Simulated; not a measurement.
# NiPt: a closer look at a trial structure, part 2 of 4

Aim: for this structure of NiPt, compute bands, density of states and charges, tighten the relaxation and test it by its phonons.

DFT PBE, scalar-relativistic, plane waves, PAW.

## 3. Changing settings: xc revpbe, occupations.method cold, occupations.width 0.01, eigensolver.kind davidson, ecutwfc left out

Input file input.yaml:

```yaml
crystal:
  lattice:
    - [2.7202833177, 0.0, 0.0]
    - [0.0, 2.7202833177, 0.0]
    - [0.0, 0.0, 3.6261659587]
  atoms:
    - { symbol: Ni, position: [0.0, 0.0, 0.0], spin: 0.85 }
    - { symbol: Pt, position: [0.5, 0.5, 0.5], spin: 0.39 }
kpoints:
  mp_grid: { grid: [20, 20, 16] }
hamiltonian:
  xc: revpbe
scf:
  occupations: { method: cold, width: 0.01 }
  eigensolver: { kind: davidson }
output:
  forces: true
  eigenvalues: true
  stress: true
magnetization:
  spin_polarized: true
```

Run with:

```console
$ dft run input.yaml --threads 1 --pin off --max-ram 2560MiB --backend cpu --events-out ev --progress --plain --runs-dir out
```

Log:

```text
Warning: RAYON_NUM_THREADS=1 ignored (pool sized by the plan → 1); use --threads N
Engine: dft, x86_64-unknown-linux-gnu
Pseudopotentials: kind: paw
Pseudopotential: Ni, paw, valence charge 18, recommended cutoff 420 eV (normal), Ni.paw
Pseudopotential: Pt, paw, valence charge 18, recommended cutoff 420 eV (normal), Pt.paw
Functional definition: revPBE
  parameter kappa = 1.245
  parameter beta = 0.06672455060314922
  exchange = pbe_x(kappa = kappa, mu = beta*pi^2/3)
  correlation = pbe_c(beta = beta)
Crystal: 2 atoms, lattice volume = 26.833 Å³
Basis set: ecut = 420 eV, 537 PW (Γ), exchange–correlation on 40×40×50 points (8 copies of the dense FFT grid, shifted against one another)
Bands: 23, of which v1, the nominal top of the filled ones, is band 18 counted from 1 (17 counted from 0)
Symmetry: 16 space group operations
Space group: P4/mmm (ITA 123), of the structure as read, at distance tolerance 3.0e-5 Å
Magnetic group: BNS 123.339 (UNI 999), of the structure as read, at distance tolerance 3.0e-5 Å
k-points: 594 of 6400
Non-local potential: Ni, projectors of the file, l = 0: 3, l = 1: 2, l = 2: 3, l = 3: 1
Non-local potential: Pt, projectors of the file, l = 0: 3, l = 1: 2, l = 2: 2, l = 3: 1
PAW form: soft (Blöchl's): semilocal exchange-correlation on the pseudo side does not see the compensation charge
PAW frozen core: Ni, regenerated for the run's functional, and the local potential with it (the file was generated under x = pbe(κ = 0.804, μ = 0.2195149727645171), c = pbe(β = 0.06672455060314922))
PAW frozen core: Pt, regenerated for the run's functional, and the local potential with it (the file was generated under x = pbe(κ = 0.804, μ = 0.2195149727645171), c = pbe(β = 0.06672455060314922))
PAW one-centre angular grid: Ni, 590 points (default); XC on 64 Gauss nodes
PAW one-centre angular grid: Pt, 590 points (default); XC on 64 Gauss nodes
Initial density: superposition of atomic densities (chi_scale 0.1, normalization cell)
Starting moments: Σ|m| = 1.24 μB on 2 of 2 sites
Initial wavefunctions: pseudopotential atomic-orbital guess
Functional: x = revpbe(κ = 1.245, μ = 0.2195149727645171), c = pbe(β = 0.06672455060314922)
iter 1 solved again at ethr=6.25e-3 eV; its pass at ethr=1.00e-1 eV (dr2=2.25e0 eV) is discarded
SCF iter   1: F=—  HF=-18375.281890 eV  |F-HF|=—  |Δ(HF+E_count)|=         —  Δρ=4.77e-2 (↑4.77e-2 ↓4.55e-2)  dr2=2.26e0  dr2_m=1.16e-1  M=1.272 μB ∫|m|=1.307 μB  β_m=0.30  ethr=6.25e-3  ⟨swp⟩=2.4  Hψ=131756  notcnv=0
Mixer restart at iter 1: flushing history
preconditioner: auto → none  [metal: Δε(μ)=0.001 eV  Ē_g=9.895 eV  σ=0.010 eV  W_gap=0.04  n_scr=6 (ndim 8)  ℏωp=32.1 eV  f_vac=0.000  D(μ)=3.63/eV (n_scr^D=56)  sad-step TF]
SCF iter   2: F=—  HF=-18375.654717 eV  |F-HF|=—  |Δ(HF+E_count)|=         —  Δρ=3.44e-2 (↑3.31e-2 ↓3.44e-2)  dr2=1.50e0  dr2_m=2.05e-2  M=1.198 μB ∫|m|=1.246 μB  β_m=0.30  ethr=6.25e-3  ⟨swp⟩=2.0  Hψ=54664  notcnv=0  defer=10
Mixer restart at iter 2: flushing history
iter 3 solved again at ethr=3.80e-4 eV; its pass at ethr=4.17e-3 eV (dr2=1.37e-1 eV) is discarded
SCF iter   3: F=—  HF=-18376.103881 eV  |F-HF|=—  |Δ(HF+E_count)|=   4.49e-1  Δρ=3.22e-2 (↑1.02e-2 ↓3.22e-2)  dr2=1.34e-1  dr2_m=7.82e-2  M=1.291 μB ∫|m|=1.360 μB  β_m=0.30  ethr=3.80e-4  ⟨swp⟩=2.2  Hψ=121417  notcnv=0  defer=40
SCF iter   4: F=—  HF=-18376.033568 eV  |F-HF|=—  |Δ(HF+E_count)|=   7.03e-2  Δρ=1.68e-2 (↑1.53e-2 ↓1.68e-2)  dr2=1.80e-1  dr2_m=4.53e-3  M=1.176 μB ∫|m|=1.250 μB  β_m=0.28  ethr=3.72e-4  ⟨swp⟩=3.1  Hψ=66015  notcnv=0  defer=42
SCF iter   5: F=—  HF=-18376.184423 eV  |F-HF|=—  |Δ(HF+E_count)|=   1.51e-1  Δρ=7.69e-3 (↑6.82e-3 ↓7.69e-3)  dr2=1.88e-2  dr2_m=2.41e-3  M=1.180 μB ∫|m|=1.266 μB  β_m=0.50  ethr=3.72e-4  ⟨swp⟩=3.1  Hψ=64612  notcnv=0  defer=40
SCF iter   6: F=—  HF=-18376.296093 eV  |F-HF|=—  |Δ(HF+E_count)|=   1.12e-1  Δρ=1.41e-2 (↑1.50e-3 ↓1.41e-2)  dr2=4.01e-2  dr2_m=1.32e-2  M=1.118 μB ∫|m|=1.219 μB  β_m=0.75  ethr=5.22e-5  ⟨swp⟩=4.0  Hψ=70072  notcnv=0  defer=139
SCF iter   7: F=—  HF=-18376.311574 eV  |F-HF|=—  |Δ(HF+E_count)|=   1.55e-2  Δρ=4.37e-3 (↑1.15e-3 ↓4.37e-3)  dr2=3.89e-3  dr2_m=1.27e-3  M=1.107 μB ∫|m|=1.214 μB  β_m=0.74  ethr=5.22e-5  ⟨swp⟩=3.6  Hψ=67911  notcnv=0  defer=60
SCF iter   8: F=—  HF=-18376.313068 eV  |F-HF|=—  |Δ(HF+E_count)|=   1.49e-3  Δρ=7.74e-4 (↑6.23e-4 ↓7.74e-4)  dr2=1.01e-4  dr2_m=7.41e-5  M=1.104 μB ∫|m|=1.212 μB  β_m=0.82  ethr=1.08e-5  ⟨swp⟩=4.1  Hψ=70797  notcnv=0  defer=92
SCF iter   9: F=—  HF=-18376.313104 eV  |F-HF|=—  |Δ(HF+E_count)|=   3.65e-5  Δρ=1.87e-4 (↑1.87e-4 ↓1.61e-4)  dr2=9.07e-6  dr2_m=4.71e-6  M=1.103 μB ∫|m|=1.210 μB  β_m=0.85  ethr=2.82e-7  ⟨swp⟩=3.1  Hψ=63802  notcnv=0  defer=28
SCF iter  10: F=—  HF=-18376.313025 eV  |F-HF|=—  |Δ(HF+E_count)|=         —  Δρ=1.51e-4 (↑7.97e-5 ↓1.51e-4)  dr2=3.78e-6  dr2_m=2.79e-6  M=1.102 μB ∫|m|=1.209 μB  β_m=0.85  ethr=2.52e-8  ⟨swp⟩=3.1  Hψ=58113  notcnv=0  defer=15
Mixer restart at iter 10: flushing history
iteration 10: the input's own smearing fills from here on; a Gaussian of 0.01 eV has filled iterations ahead of it
SCF iter  11: F=—  HF=-18376.313046 eV  |F-HF|=—  |Δ(HF+E_count)|=   2.16e-5  S|Δr|=    0.00e0  Δρ=7.75e-4 (↑2.59e-4 ↓7.75e-4)  dr2=2.77e-4  dr2_m=1.74e-5  M=1.104 μB ∫|m|=1.211 μB  β_m=0.49  ethr=1.05e-8  ⟨swp⟩=4.0  Hψ=72670  notcnv=0  defer=13  recentre
SCF iter  12: F=—  HF=-18376.313026 eV  |F-HF|=—  |Δ(HF+E_count)|=   2.01e-5  S|Δr|=    0.00e0  Δρ=2.70e-4 (↑4.64e-5 ↓2.70e-4)  dr2=2.03e-5  dr2_m=3.95e-6  M=1.101 μB ∫|m|=1.208 μB  β_m=0.39  ethr=1.05e-8  ⟨swp⟩=4.0  Hψ=73928  notcnv=0  defer=7
SCF iter  13: F=—  HF=-18376.313025 eV  |F-HF|=—  |Δ(HF+E_count)|=   1.36e-6  S|Δr|=    0.00e0  Δρ=5.58e-5 (↑2.64e-5 ↓5.58e-5)  dr2=5.33e-7  dr2_m=3.62e-7  M=1.101 μB ∫|m|=1.208 μB  β_m=0.39  ethr=1.05e-8  ⟨swp⟩=3.0  Hψ=52639  notcnv=0  defer=5
SCF iter  14: F=—  HF=-18376.313025 eV  |F-HF|=—  |Δ(HF+E_count)|=   1.50e-8  S|Δr|=    0.00e0  Δρ=1.56e-5 (↑4.20e-6 ↓1.56e-5)  dr2=4.13e-8  dr2_m=1.81e-8  M=1.101 μB ∫|m|=1.208 μB  β_m=0.58  ethr=1.48e-9  ⟨swp⟩=2.5  Hψ=49661  notcnv=0  defer=4
SCF iter  15: F=-18376.313025 eV  HF=-18376.313025 eV  |F-HF|=5.46e-10  |Δ(HF+E_count)|=   3.67e-9  S|Δr|=    0.00e0  Δρ=3.69e-6 (↑1.76e-6 ↓3.69e-6)  dr2=1.74e-9  dr2_m=1.39e-9  M=1.101 μB ∫|m|=1.208 μB  ethr=1.15e-10  ⟨swp⟩=3.1  Hψ=53998  notcnv=0  defer=3
SCF 1 converged in 15 iterations: F = -18376.313025 eV  dr2 = 1.74e-9
  Residual-converged pass: ⟨swp⟩=2.7  Hψ=50048  notcnv=0  max |occ|·‖R‖ = 6.7e-6 eV (tolerance 6.7e-6 eV)  dr2=1.73e-9  dr2_m=1.44e-9  dr2_onsite=1.20e-9  max |Δocc| = 1.3e-9
the search or the solves at the SCF's close seem to have found levels that the self-consistency loop had missed (the run counts 4). By its estimate they hold under 1e-12 electrons; where the run keeps them, the occupations were computed again with them
this state was not tested for a lower state beside it, because cold or Methfessel-Paxton smearing, or corrected tetrahedra, fill the levels in a way that the test cannot read (fill_not_monotonic; see scf.lower_state_search)
SCF converged after 15 iterations
Magnetization: 1.1012 μB (18.5506 up, 17.4494 down)
Absolute magnetization: 1.2088 μB (∫|ρ↑−ρ↓|, with the PAW one-centre terms)
Spin contamination: 0.0136 ħ² per cell (⟨S²⟩ above its minimum at these occupations)
Per-site moments (μB) at R_I (Å): [(0.7787865826524524, 1.0903772973450152), (0.36628908776827707, 1.0903772973450152)]
Free energy (F): -18376.313025 eV
Harris-Foulkes:  -18376.313025 eV  (|F-HF|=5.46e-10)
Internal energy: -18376.313034 eV  (E = F + TS)
E sigma→0 (E₀):  -18376.313028 eV
Entropy (-TS):   0.000009 eV (0.005 meV/atom)
Fermi energy:    20.408153 eV
--- Per-component energies (eV) ---
  E_band       = -422.460447
  E_kinetic    = 918.732574
  E_local      = -5081.689398  (includes V_loc(G=0)·N_el)
  E_nonlocal   = 837.333861
  E_hartree    = 2065.796021
  E_xc         = -346.449230
  E_vxc        = -411.622369  (∫ρ·V_xc dr)
  E_paw        = -11099.251711  (= ΣΔE_a)
  E_vpaw       = -816.805228  (= ΣTr[D̂ρ^β])
  E_aug_tail   = 0.000701  (compensation charges beyond the density's cutoff)
  E_ewald      = -5670.727358
  E_core_change = -0.058495  (= ΣΔE_core)
  E_smearing   = 0.000009  (= −TS)
  E_closure    = 0.000000  (closes the sum)
  Σ components = -18376.313025   (vs F -18376.313025, Δ=0.00e0)
--- Forces (eV/Å), atoms counted from 1 ---
  atom   1  Ni    -0.00000000     0.00000000     0.00000000
  atom   2  Pt     0.00000000     0.00000000     0.00000000
  max |Σ_I F_I| component: 4.40e-29 eV/Å
--- Stress (GPa, compression-positive) ---
        3.461437       0.000000       0.000000
        0.000000       3.461437       0.000000
        0.000000       0.000000       3.194637
  P = ⅓ Tr σ = 3.3725 GPa (33.725 kbar)
--- Band table (eV; the first three rows and the last of 1188) ---
  k-point 0 ↑: bands = ["-83.2380", "-78.1059", "-43.6523", "-43.5121", "-43.5121", "-32.3177", "-32.2413", "-32.2413", "10.8941", "14.4499", "14.5035", "17.3490", "17.3490", "18.2087", "18.7611", "19.2727", "20.1440", "20.2249", "20.2249", "23.2811", "30.8011", "32.1224", "32.1224"]
  k-point 1 ↑: bands = ["-83.2380", "-78.1059", "-43.6523", "-43.5121", "-43.5121", "-32.3182", "-32.2413", "-32.2413", "10.9453", "14.4628", "14.5234", "17.3665", "17.3665", "18.1886", "18.7714", "19.2529", "20.1320", "20.1788", "20.1788", "23.0070", "31.1393", "32.2289", "32.2289"]
  k-point 2 ↑: bands = ["-83.2380", "-78.1059", "-43.6523", "-43.5120", "-43.5120", "-32.3195", "-32.2413", "-32.2413", "11.0968", "14.5001", "14.5807", "17.4189", "17.4189", "18.1307", "18.8020", "19.1952", "20.0467", "20.0467", "20.0968", "22.3091", "32.0246", "32.5419", "32.5419"]
  k-point 593 ↓: bands = ["-82.2669", "-77.8571", "-42.6546", "-42.6306", "-42.6306", "-32.2524", "-32.2524", "-31.9895", "14.5853", "15.8045", "15.8045", "17.8195", "18.3707", "18.3707", "19.2283", "19.5201", "20.3998", "21.4457", "27.7000", "27.7000", "27.7183", "29.0930", "29.4083"]
```

It took 53 s on 1 thread of Intel Xeon Gold 6455B (Sapphire Rapids), shared host; peak memory 0.69 GiB.

```tsv
run	ending	energy change	pressure (GPa)	gap (eV)	abs. moment (μB)	force (eV/Å)	cycles	time
step 2	converged	-	0.0	0.00	1.19	0.00	-	62 s
variant	converged	not comparable	3.4	0.00	1.21	0.00	15	53 s
```

A change of functional puts the total energy on another scale; the pressure goes from 0.0 to 3.4 GPa. The smearing changed too.

[end of part 2 of 4]
